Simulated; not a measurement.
# C₂H₇NOSi: a spread of methods and bases

Aim: run C₂H₇NOSi under a spread of inputs, and see what each costs and gives.

Method: the settings change from run to run; program: unnamed code, Gaussian basis.

**1. The molecule**

An earlier PBE0-D4 in a triple-zeta def2 set relaxation fixed the geometry.

SMILES `CN(C)[Si]O`, 12 atoms, charge 0, spin multiplicity 1.

Atoms are counted from 1 here; the program's logs count them from 0.

Bond lengths: C1–N2 1.440 Å, C1–H6 1.092 Å, C1–H7 1.097 Å, C1–H8 1.097 Å, N2–C3 1.447 Å, N2–Si4 1.727 Å, C3–H9 1.097 Å, C3–H10 1.094 Å, C3–H11 1.097 Å, Si4–O5 1.655 Å, O5–H12 0.960 Å. Angles: N2–C1–H6 111.8°, N2–C1–H7 111.3°, N2–C1–H8 111.2°, H6–C1–H7 107.5°, H6–C1–H8 107.3°, H7–C1–H8 107.6°, C1–N2–C3 112.5°, C1–N2–Si4 130.3°, C3–N2–Si4 117.2°, N2–C3–H9 111.4°, N2–C3–H10 109.9°, N2–C3–H11 111.4°, H9–C3–H10 108.1°, H9–C3–H11 107.9°, H10–C3–H11 108.1°, N2–Si4–O5 104.7°, Si4–O5–H12 122.8°.

**2. wB97X-V/6-31G***

Options: unrestricted orbitals, density fitting with def2-universal-jkfit, a point charge of 0.50 e beside it, high accuracy.

Input file in.yaml:

```yaml
crystal:
  periodic: [false, false, false]
  atoms:
    - {symbol: C, position_ang: [-0.987678, -0.292282, 0.440809]}
    - {symbol: N, position_ang: [0.294058, 0.058420, -0.113598]}
    - {symbol: C, position_ang: [1.350701, -0.823089, 0.333104]}
    - {symbol: Si, position_ang: [0.732387, 1.332821, -1.192962]}
    - {symbol: O, position_ang: [-0.683156, 2.138660, -1.486761]}
    - {symbol: H, position_ang: [-1.778002, 0.371350, 0.084394]}
    - {symbol: H, position_ang: [-0.977772, -0.233496, 1.536484]}
    - {symbol: H, position_ang: [-1.271979, -1.315954, 0.166495]}
    - {symbol: H, position_ang: [1.461288, -0.793845, 1.424260]}
    - {symbol: H, position_ang: [2.301951, -0.519517, -0.112791]}
    - {symbol: H, position_ang: [1.153954, -1.862419, 0.041934]}
    - {symbol: H, position_ang: [-1.518654, 1.884251, -1.087269]}
basis:
  gaussian: {orbitals: "6-31G*", fitting: {mean_field: def2-universal-jkfit}, point_charges: [{charge: 0.50, position_ang: [5.536, -0.348, -0.107]}]}
magnetization: {spin_polarized: true, initial_magnetization: 0}
hamiltonian: {xc: {name: wB97X-V}}
accuracy: high
output: {forces: true}
```

Launch:

```sh
> dft run in.yaml --threads 4 --pin off --events-out ev --progress --plain --max-ram 10444MiB
```

The program printed, shortened:

```text
Functional definition: wB97X-V
  name "wB97X-V"
  cite "Mardirossian & Head-Gordon, Phys. Chem. Chem. Phys. 16, 9904 (2014) doi:10.1039/C3CP54374A"
  cite "Becke, J. Chem. Phys. 107, 8554 (1997) doi:10.1063/1.475007"
  cite "Vydrov & Van Voorhis, J. Chem. Phys. 133, 244103 (2010) doi:10.1063/1.3521275"
[...]
      + integral(e_c_pw_opposite_spin*poly(b97_u_opposite, cos0, cos1)) + vv10(b, c)
558 factors; integrals over basis functions are off by at most 5.1e-2 eV
558 factors; integrals over basis functions are off by at most 1.0e-8 eV
[...]
mean field -13599.83535959 eV, -499.7847311653 hartree, gradient 3.4e-8 eV, S^2 0.000000; 0 other end points of the search recorded, 0 dependent functions left out
[...]
reference -13599.83535944 eV, -499.7847311599 hartree; 24, 24 occupied and 69, 69 virtual orbitals, 558 factors
Total energy: -13599.83535944 eV, -499.7847311599 hartree
Atom 0 at    -0.987678    -0.292282     0.440809 Å, force    -0.337194    -0.151488     0.181303 eV/Å
Atom 1 at     0.294058     0.058420    -0.113598 Å, force     0.195519     0.154150    -0.145257 eV/Å
Atom 2 at     1.350701    -0.823089     0.333104 Å, force     0.035480    -0.204521     0.142889 eV/Å
Atom 3 at     0.732387     1.332821    -1.192962 Å, force     0.242747     0.128609    -0.138185 eV/Å
Atom 4 at    -0.683156     2.138660    -1.486761 Å, force     0.130356     0.189881    -0.176305 eV/Å
Atom 5 at    -1.778002     0.371350     0.084394 Å, force    -0.059085     0.073783    -0.046227 eV/Å
Atom 6 at    -0.977772    -0.233496     1.536484 Å, force     0.007155     0.022008     0.123653 eV/Å
Atom 7 at    -1.271979    -1.315954     0.166495 Å, force    -0.030453    -0.110076    -0.045964 eV/Å
Atom 8 at     1.461288    -0.793845     1.424260 Å, force     0.005217    -0.001221     0.155194 eV/Å
Atom 9 at     2.301951    -0.519517    -0.112791 Å, force     0.127876     0.055378    -0.099663 eV/Å
Atom 10 at     1.153954    -1.862419     0.041934 Å, force    -0.013702    -0.130169    -0.035122 eV/Å
Atom 11 at    -1.518654     1.884251    -1.087269 Å, force    -0.293201    -0.057491     0.107651 eV/Å
Dipole moment:    -0.513907    -0.419346     0.422111 e Å
```

Wall time 22 s (4 threads of Arm Neoverse V2, shared host); peak memory 0.69 GiB.

Largest force 0.412 eV/Å, dipole 3.78 D, ⟨S²⟩ 0.000.

**3. PBE0-DH/6-31++G****

Options: unrestricted orbitals, coordinates scaled by 1.25.

Input file in.yaml:

```yaml
crystal:
  periodic: [false, false, false]
  atoms:
    - {symbol: C, position_ang: [-1.234597, -0.365352, 0.551012]}
    - {symbol: N, position_ang: [0.367573, 0.073025, -0.141997]}
    - {symbol: C, position_ang: [1.688376, -1.028861, 0.416380]}
    - {symbol: Si, position_ang: [0.915484, 1.666027, -1.491203]}
    - {symbol: O, position_ang: [-0.853945, 2.673325, -1.858451]}
    - {symbol: H, position_ang: [-2.222503, 0.464187, 0.105492]}
    - {symbol: H, position_ang: [-1.222215, -0.291870, 1.920605]}
    - {symbol: H, position_ang: [-1.589973, -1.644943, 0.208119]}
    - {symbol: H, position_ang: [1.826610, -0.992306, 1.780325]}
    - {symbol: H, position_ang: [2.877439, -0.649396, -0.140988]}
    - {symbol: H, position_ang: [1.442442, -2.328024, 0.052417]}
    - {symbol: H, position_ang: [-1.898318, 2.355314, -1.359086]}
basis:
  gaussian: {orbitals: "6-31++G**"}
magnetization: {spin_polarized: true, initial_magnetization: 0}
hamiltonian: {xc: {name: PBE0-DH}}
output: {forces: true}
```

The command is unchanged.

The program printed, shortened:

```text
Functional definition: PBE0-DH
  name "PBE0-DH"
  cite "Brémond & Adamo, J. Chem. Phys. 135, 024106 (2011) doi:10.1063/1.3604569"
  cite "Perdew, Burke & Ernzerhof, Phys. Rev. Lett. 77, 3865 (1996) doi:10.1103/PhysRevLett.77.3865"
[...]
1276 factors; integrals over basis functions are off by at most 1.1e-3 eV
[...]
mean field -13577.63048898 eV, -498.9687172214 hartree, gradient 1.5e-6 eV, S^2 0.000000; 3 other end points of the search recorded, 0 dependent functions left out
9 core orbitals not correlated: weight in the atoms' cores, before any rotation towards them, 1.000 or more for the frozen orbitals, at most 0.000 for the correlated occupied ones
reference -13577.63053827 eV, -498.9687190330 hartree; 15, 15 occupied and 117, 117 virtual orbitals, 1276 factors
second order -28.97519271 eV of doubles, -0.00000000 eV of singles
[...]
Atom 2 at     1.688376    -1.028861     0.416380 Å, force     0.226071    -0.420285     0.275524 eV/Å
Atom 3 at     0.915484     1.666027    -1.491203 Å, force    -4.867437    -1.242923     2.078006 eV/Å
Atom 4 at    -0.853945     2.673325    -1.858451 Å, force    -1.706283    -3.242871     2.952479 eV/Å
Atom 5 at    -2.222503     0.464187     0.105492 Å, force     3.730594    -2.758831     1.387975 eV/Å
Atom 6 at    -1.222215    -0.291870     1.920605 Å, force     0.193104    -0.173945    -4.797954 eV/Å
Atom 7 at    -1.589973    -1.644943     0.208119 Å, force     1.453154     4.454349     1.062671 eV/Å
Atom 8 at     1.826610    -0.992306     1.780325 Å, force    -0.637327     0.029794    -4.773435 eV/Å
Atom 9 at     2.877439    -0.649396    -0.140988 Å, force    -4.300129    -1.136408     1.832737 eV/Å
Atom 10 at     1.442442    -2.328024     0.052417 Å, force     0.683455     4.621907     1.166917 eV/Å
Atom 11 at    -1.898318     2.355314    -1.359086 Å, force     5.515480     1.262186    -2.310852 eV/Å
Dipole moment:     0.148809    -0.447109     0.314084 e Å
```

Run time: 11 s. Hardware: 4 threads of Arm Neoverse V2, shared host; peak memory 0.85 GiB.

Largest force 6.112 eV/Å, dipole 2.72 D, ⟨S²⟩ 0.000.

**4. HSE06/aug-cc-pVTZ**

Set apart from the defaults: high accuracy.

Input file in.yaml:

```yaml
crystal:
  periodic: [false, false, false]
  atoms:
    - {symbol: C, position_ang: [-0.987678, -0.292282, 0.440809]}
    - {symbol: N, position_ang: [0.294058, 0.058420, -0.113598]}
    - {symbol: C, position_ang: [1.350701, -0.823089, 0.333104]}
    - {symbol: Si, position_ang: [0.732387, 1.332821, -1.192962]}
    - {symbol: O, position_ang: [-0.683156, 2.138660, -1.486761]}
    - {symbol: H, position_ang: [-1.778002, 0.371350, 0.084394]}
    - {symbol: H, position_ang: [-0.977772, -0.233496, 1.536484]}
    - {symbol: H, position_ang: [-1.271979, -1.315954, 0.166495]}
    - {symbol: H, position_ang: [1.461288, -0.793845, 1.424260]}
    - {symbol: H, position_ang: [2.301951, -0.519517, -0.112791]}
    - {symbol: H, position_ang: [1.153954, -1.862419, 0.041934]}
    - {symbol: H, position_ang: [-1.518654, 1.884251, -1.087269]}
basis:
  gaussian: {orbitals: aug-cc-pVTZ}
hamiltonian: {xc: {name: HSE06}}
accuracy: high
output: {forces: true}
```

Same command.

The program printed, shortened:

```text
Functional definition: HSE06
  name "HSE06"
  cite "Heyd, Scuseria & Ernzerhof, J. Chem. Phys. 118, 8207 (2003) doi:10.1063/1.1564060"
  cite "Krukau, Vydrov, Izmaylov & Scuseria, J. Chem. Phys. 125, 224106 (2006) doi:10.1063/1.2404663"
  cite "Heyd & Scuseria, J. Chem. Phys. 120, 7274 (2004) doi:10.1063/1.1668634"
  cite "Ernzerhof & Perdew, J. Chem. Phys. 109, 3313 (1998) doi:10.1063/1.476928"
  cite "Perdew, Burke & Ernzerhof, Phys. Rev. Lett. 77, 3865 (1996) doi:10.1103/PhysRevLett.77.3865"
  parent pbe
[...]
  # The whole range is PBE's own exchange, as in plane waves. The composition of these papers is wPBEh.
[...]
6015 factors; integrals over basis functions are off by at most 3.7e-9 eV
179 factors; integrals over basis functions are off by at most 1.6e-9 eV
[...]
Atom 2 at     1.350701    -0.823089     0.333104 Å, force     0.044015    -0.038740     0.019775 eV/Å
Atom 3 at     0.732387     1.332821    -1.192962 Å, force     0.235852    -0.006456    -0.049068 eV/Å
Atom 4 at    -0.683156     2.138660    -1.486761 Å, force    -0.255796     0.130167    -0.039706 eV/Å
Atom 5 at    -1.778002     0.371350     0.084394 Å, force     0.004358    -0.006001     0.005221 eV/Å
Atom 6 at    -0.977772    -0.233496     1.536484 Å, force     0.001015    -0.001848    -0.015653 eV/Å
Atom 7 at    -1.271979    -1.315954     0.166495 Å, force     0.005226     0.014760     0.004123 eV/Å
Atom 8 at     1.461288    -0.793845     1.424260 Å, force    -0.001020    -0.001978    -0.017904 eV/Å
Atom 9 at     2.301951    -0.519517    -0.112791 Å, force    -0.012439    -0.007977     0.009059 eV/Å
Atom 10 at     1.153954    -1.862419     0.041934 Å, force     0.004001     0.016589     0.005981 eV/Å
Atom 11 at    -1.518654     1.884251    -1.087269 Å, force     0.040579     0.011993    -0.021187 eV/Å
Dipole moment:    -0.297137    -0.440706     0.410424 e Å
```

Run time: 51 s. Hardware: 4 threads of Arm Neoverse V2, shared host; peak memory 6 GiB.

Largest force 0.290 eV/Å, dipole 3.23 D.

**5. rPW86-PBE/ANO-RCC-VTZP**

This run has charge +1, multiplicity 2.

Changes to in.yaml since step 4:

```diff
@@ -16,5 +16,6 @@
 basis:
-  gaussian: {orbitals: aug-cc-pVTZ}
-hamiltonian: {xc: {name: HSE06}}
-accuracy: high
+  gaussian: {orbitals: ANO-RCC-VTZP}
+total_charge: 1
+magnetization: {spin_polarized: true, initial_magnetization: 1}
+hamiltonian: {xc: {name: rPW86-PBE}}
 output: {forces: true}
```

The command is unchanged.

The program printed, shortened:

```text
Functional definition: rPW86-PBE
  name "rPW86-PBE"
  cite "Murray, Lee & Langreth, J. Chem. Theory Comput. 5, 2754 (2009) doi:10.1021/ct900365q"
  cite "Perdew, Burke & Ernzerhof, Phys. Rev. Lett. 77, 3865 (1996) doi:10.1103/PhysRevLett.77.3865"
  parent pbe
[...]
1621 factors; their error is unknown
[...]
mean field -13637.82158969 eV, -501.1806993737 hartree, gradient 1.3e-5 eV, S^2 0.762235; 3 other end points of the search recorded, 0 dependent functions left out
[...]
reference -13637.82172305 eV, -501.1807042743 hartree; 24, 23 occupied and 228, 229 virtual orbitals, 1621 factors
Total energy: -13637.82172305 eV, -501.1807042743 hartree
Relativity: scalar
Atom 0 at    -0.987678    -0.292282     0.440809 Å, force    -1.139387    -0.261495    -0.838884 eV/Å
Atom 1 at     0.294058     0.058420    -0.113598 Å, force     0.355387    -0.620410     1.925343 eV/Å
Atom 2 at     1.350701    -0.823089     0.333104 Å, force     0.862117    -0.219124    -0.216091 eV/Å
Atom 3 at     0.732387     1.332821    -1.192962 Å, force    -0.861708     0.946969    -1.202592 eV/Å
Atom 4 at    -0.683156     2.138660    -1.486761 Å, force     1.140752     0.154371    -0.390443 eV/Å
Atom 5 at    -1.778002     0.371350     0.084394 Å, force    -0.035230     0.007086     0.065386 eV/Å
Atom 6 at    -0.977772    -0.233496     1.536484 Å, force     0.322059     0.055850     0.098828 eV/Å
Atom 7 at    -1.271979    -1.315954     0.166495 Å, force    -0.004281    -0.044750     0.085420 eV/Å
Atom 8 at     1.461288    -0.793845     1.424260 Å, force    -0.213224     0.013968     0.113449 eV/Å
Atom 9 at     2.301951    -0.519517    -0.112791 Å, force     0.089809    -0.070545    -0.003928 eV/Å
Atom 10 at     1.153954    -1.862419     0.041934 Å, force    -0.003305    -0.053496     0.014782 eV/Å
Atom 11 at    -1.518654     1.884251    -1.087269 Å, force    -0.512989     0.091577     0.348729 eV/Å
Dipole moment:     0.021128    -0.373844     0.370013 e Å
```

It took 34 s on 4 threads of Arm Neoverse V2, shared host; peak memory 1.1 GiB.

Largest force 2.054 eV/Å, ⟨S²⟩ 0.762.

**6. revPBE/cc-pVDZ**

This run has density fitting with def2-universal-jkfit, D3(BJ) dispersion, high accuracy.

Changes to in.yaml since step 5:

```diff
@@ -16,6 +16,5 @@
 basis:
-  gaussian: {orbitals: ANO-RCC-VTZP}
-total_charge: 1
-magnetization: {spin_polarized: true, initial_magnetization: 1}
-hamiltonian: {xc: {name: rPW86-PBE}}
+  gaussian: {orbitals: cc-pVDZ, fitting: {mean_field: def2-universal-jkfit}}
+hamiltonian: {xc: {name: revPBE}, dispersion: d3bj}
+accuracy: high
 output: {forces: true}
```

The command is unchanged.

The program printed, shortened:

```text
Functional definition: revPBE
  name "revPBE"
  cite "Zhang & Yang, Phys. Rev. Lett. 80, 890 (1998) doi:10.1103/PhysRevLett.80.890"
  cite "Perdew, Burke & Ernzerhof, Phys. Rev. Lett. 77, 3865 (1996) doi:10.1103/PhysRevLett.77.3865"
[...]
558 factors; integrals over basis functions are off by at most 2.4e-1 eV
[...]
mean field -13600.05168954 eV, -499.7926811445 hartree, gradient 3.0e-8 eV, S^2 0.000000; 0 other end points of the search recorded, 0 dependent functions left out
[...]
reference -13600.05169403 eV, -499.7926813096 hartree; 24, 24 occupied and 85, 85 virtual orbitals, 558 factors
Total energy: -13600.73496539 eV, -499.8177910688 hartree
Atom 0 at    -0.987678    -0.292282     0.440809 Å, force    -0.029556     0.004553     0.002492 eV/Å
Atom 1 at     0.294058     0.058420    -0.113598 Å, force    -0.172252    -0.492335     0.417019 eV/Å
Atom 2 at     1.350701    -0.823089     0.333104 Å, force     0.037745    -0.026859     0.011873 eV/Å
Atom 3 at     0.732387     1.332821    -1.192962 Å, force     1.780591     0.183844    -0.551054 eV/Å
Atom 4 at    -0.683156     2.138660    -1.486761 Å, force    -0.745197     1.119459    -0.698017 eV/Å
Atom 5 at    -1.778002     0.371350     0.084394 Å, force    -0.387069     0.370235    -0.207647 eV/Å
Atom 6 at    -0.977772    -0.233496     1.536484 Å, force    -0.016582     0.013228     0.562880 eV/Å
Atom 7 at    -1.271979    -1.315954     0.166495 Å, force    -0.163199    -0.524360    -0.119027 eV/Å
Atom 8 at     1.461288    -0.793845     1.424260 Å, force     0.067872    -0.010111     0.561076 eV/Å
Atom 9 at     2.301951    -0.519517    -0.112791 Å, force     0.470814     0.150439    -0.220571 eV/Å
Atom 10 at     1.153954    -1.862419     0.041934 Å, force    -0.085543    -0.543771    -0.128946 eV/Å
Atom 11 at    -1.518654     1.884251    -1.087269 Å, force    -0.757625    -0.244322     0.369923 eV/Å
Dipole moment:    -0.344684    -0.423837     0.408514 e Å
```

Run time: 1.8 s. Hardware: 4 threads of Arm Neoverse V2, shared host.

Largest force 1.873 eV/Å, dipole 3.28 D.

**7. revPBE/def2-SVP**

Options: atoms shaken by 0.15 Å, density fitting with def2-universal-jkfit, finite nuclei, D4 dispersion, high accuracy.

Input file in.yaml:

```yaml
crystal:
  periodic: [false, false, false]
  atoms:
    - {symbol: C, position_ang: [-0.835169, 0.068552, 0.258106]}
    - {symbol: N, position_ang: [0.243198, -0.234482, -0.107822]}
    - {symbol: C, position_ang: [1.335653, -1.021516, 0.165395]}
    - {symbol: Si, position_ang: [0.993674, 1.193230, -1.264653]}
    - {symbol: O, position_ang: [-0.693777, 2.206157, -1.468341]}
    - {symbol: H, position_ang: [-1.755796, 0.196030, 0.234681]}
    - {symbol: H, position_ang: [-0.914427, -0.347128, 1.516339]}
    - {symbol: H, position_ang: [-1.204754, -1.452559, -0.007465]}
    - {symbol: H, position_ang: [1.420896, -0.802973, 1.389908]}
    - {symbol: H, position_ang: [2.341880, -0.639957, -0.159300]}
    - {symbol: H, position_ang: [0.963715, -1.973536, 0.256640]}
    - {symbol: H, position_ang: [-1.483566, 1.633319, -1.165431]}
basis:
  gaussian: {orbitals: def2-SVP, fitting: {mean_field: def2-universal-jkfit}, nuclear_model: gaussian}
hamiltonian: {xc: {name: revPBE}, dispersion: d4}
accuracy: high
output: {forces: true}
```

Same command.

The program printed, shortened:

```text
Functional definition: revPBE
  name "revPBE"
  cite "Zhang & Yang, Phys. Rev. Lett. 80, 890 (1998) doi:10.1103/PhysRevLett.80.890"
  cite "Perdew, Burke & Ernzerhof, Phys. Rev. Lett. 77, 3865 (1996) doi:10.1103/PhysRevLett.77.3865"
[...]
558 factors; integrals over basis functions are off by at most 3.7e-1 eV
[...]
mean field -13584.52694312 eV, -499.2221572364 hartree, gradient 2.3e-8 eV, S^2 0.000000; 0 other end points of the search recorded, 0 dependent functions left out
[...]
reference -13584.52694748 eV, -499.2221573969 hartree; 24, 24 occupied and 85, 85 virtual orbitals, 558 factors
Total energy: -13585.47068234 eV, -499.2568390131 hartree
Atom 0 at    -0.835169     0.068552     0.258106 Å, force    -3.163514    -7.330871    10.153404 eV/Å
Atom 1 at     0.243198    -0.234482    -0.107822 Å, force    13.889342     5.561085   -10.243534 eV/Å
Atom 2 at     1.335653    -1.021516     0.165395 Å, force     0.890682     2.913211     5.858668 eV/Å
Atom 3 at     0.993674     1.193230    -1.264653 Å, force    -3.419831     0.906679    -0.052432 eV/Å
Atom 4 at    -0.693777     2.206157    -1.468341 Å, force     1.568764    -2.489152     0.770860 eV/Å
Atom 5 at    -1.755796     0.196030     0.234681 Å, force    -9.228508     3.042619    -2.314120 eV/Å
Atom 6 at    -0.914427    -0.347128     1.516339 Å, force     0.119468     1.208381    -1.426266 eV/Å
Atom 7 at    -1.204754    -1.452559    -0.007465 Å, force    -1.413517     0.832561     0.766450 eV/Å
Atom 8 at     1.420896    -0.802973     1.389908 Å, force     0.411740    -0.755195    -1.683609 eV/Å
Atom 9 at     2.341880    -0.639957    -0.159300 Å, force    -0.710589    -0.798681    -0.667638 eV/Å
Atom 10 at     0.963715    -1.973536     0.256640 Å, force    -0.328665    -4.066376    -0.658273 eV/Å
Atom 11 at    -1.483566     1.633319    -1.165431 Å, force     1.384628     0.975738    -0.503510 eV/Å
Dipole moment:     0.188122    -0.264281     0.220248 e Å
```

It took 1.8 s on 4 threads of Arm Neoverse V2, shared host.

Largest force 18.132 eV/Å, dipole 1.88 D.

**8. revPBE/STO-3G**

This run has D4 dispersion, relativity set to scalar.

Input file in.yaml:

```yaml
crystal:
  periodic: [false, false, false]
  atoms:
    - {symbol: C, position_ang: [-0.987678, -0.292282, 0.440809]}
    - {symbol: N, position_ang: [0.294058, 0.058420, -0.113598]}
    - {symbol: C, position_ang: [1.350701, -0.823089, 0.333104]}
    - {symbol: Si, position_ang: [0.732387, 1.332821, -1.192962]}
    - {symbol: O, position_ang: [-0.683156, 2.138660, -1.486761]}
    - {symbol: H, position_ang: [-1.778002, 0.371350, 0.084394]}
    - {symbol: H, position_ang: [-0.977772, -0.233496, 1.536484]}
    - {symbol: H, position_ang: [-1.271979, -1.315954, 0.166495]}
    - {symbol: H, position_ang: [1.461288, -0.793845, 1.424260]}
    - {symbol: H, position_ang: [2.301951, -0.519517, -0.112791]}
    - {symbol: H, position_ang: [1.153954, -1.862419, 0.041934]}
    - {symbol: H, position_ang: [-1.518654, 1.884251, -1.087269]}
basis:
  gaussian: {orbitals: STO-3G}
hamiltonian: {xc: {name: revPBE}, dispersion: d4, pseudopotentials: {relativity: scalar}}
output: {forces: true}
```

Launched as before.

The program printed, shortened:

```text
Functional definition: revPBE
  name "revPBE"
  cite "Zhang & Yang, Phys. Rev. Lett. 80, 890 (1998) doi:10.1103/PhysRevLett.80.890"
  cite "Perdew, Burke & Ernzerhof, Phys. Rev. Lett. 77, 3865 (1996) doi:10.1103/PhysRevLett.77.3865"
[...]
476 factors; integrals over basis functions are off by at most 3.3e-5 eV
[...]
mean field -13449.01480057 eV, -494.2421778512 hartree, gradient 6.9e-6 eV, S^2 0.000000; 0 other end points of the search recorded, 0 dependent functions left out
[...]
reference -13449.01483087 eV, -494.2421789650 hartree; 24, 24 occupied and 12, 12 virtual orbitals, 476 factors
Total energy: -13449.87339042 eV, -494.2737304463 hartree
Relativity: scalar
Atom 0 at    -0.987678    -0.292282     0.440809 Å, force    -0.820029    -0.481952     0.547664 eV/Å
Atom 1 at     0.294058     0.058420    -0.113598 Å, force    -0.077572     0.989610    -0.746351 eV/Å
Atom 2 at     1.350701    -0.823089     0.333104 Å, force     0.545663    -0.597080     0.339571 eV/Å
Atom 3 at     0.732387     1.332821    -1.192962 Å, force     1.640704     0.507054    -0.768281 eV/Å
Atom 4 at    -0.683156     2.138660    -1.486761 Å, force     2.224487     1.970473    -2.067973 eV/Å
Atom 5 at    -1.778002     0.371350     0.084394 Å, force    -0.532362     0.561713    -0.320649 eV/Å
Atom 6 at    -0.977772    -0.233496     1.536484 Å, force    -0.133338    -0.031677     0.839912 eV/Å
Atom 7 at    -1.271979    -1.315954     0.166495 Å, force    -0.329596    -0.773081    -0.098994 eV/Å
Atom 8 at     1.461288    -0.793845     1.424260 Å, force     0.156580    -0.115510     0.820975 eV/Å
Atom 9 at     2.301951    -0.519517    -0.112791 Å, force     0.598279     0.235442    -0.315610 eV/Å
Atom 10 at     1.153954    -1.862419     0.041934 Å, force    -0.050539    -0.834193    -0.109230 eV/Å
Atom 11 at    -1.518654     1.884251    -1.087269 Å, force    -3.222275    -1.430799     1.878966 eV/Å
Dipole moment:    -0.224899    -0.220599     0.224571 e Å
```

Run time: 0.5 s. Hardware: 4 threads of Arm Neoverse V2, shared host.

Largest force 3.995 eV/Å, dipole 1.86 D.

(Continued in part 2 of 2.)
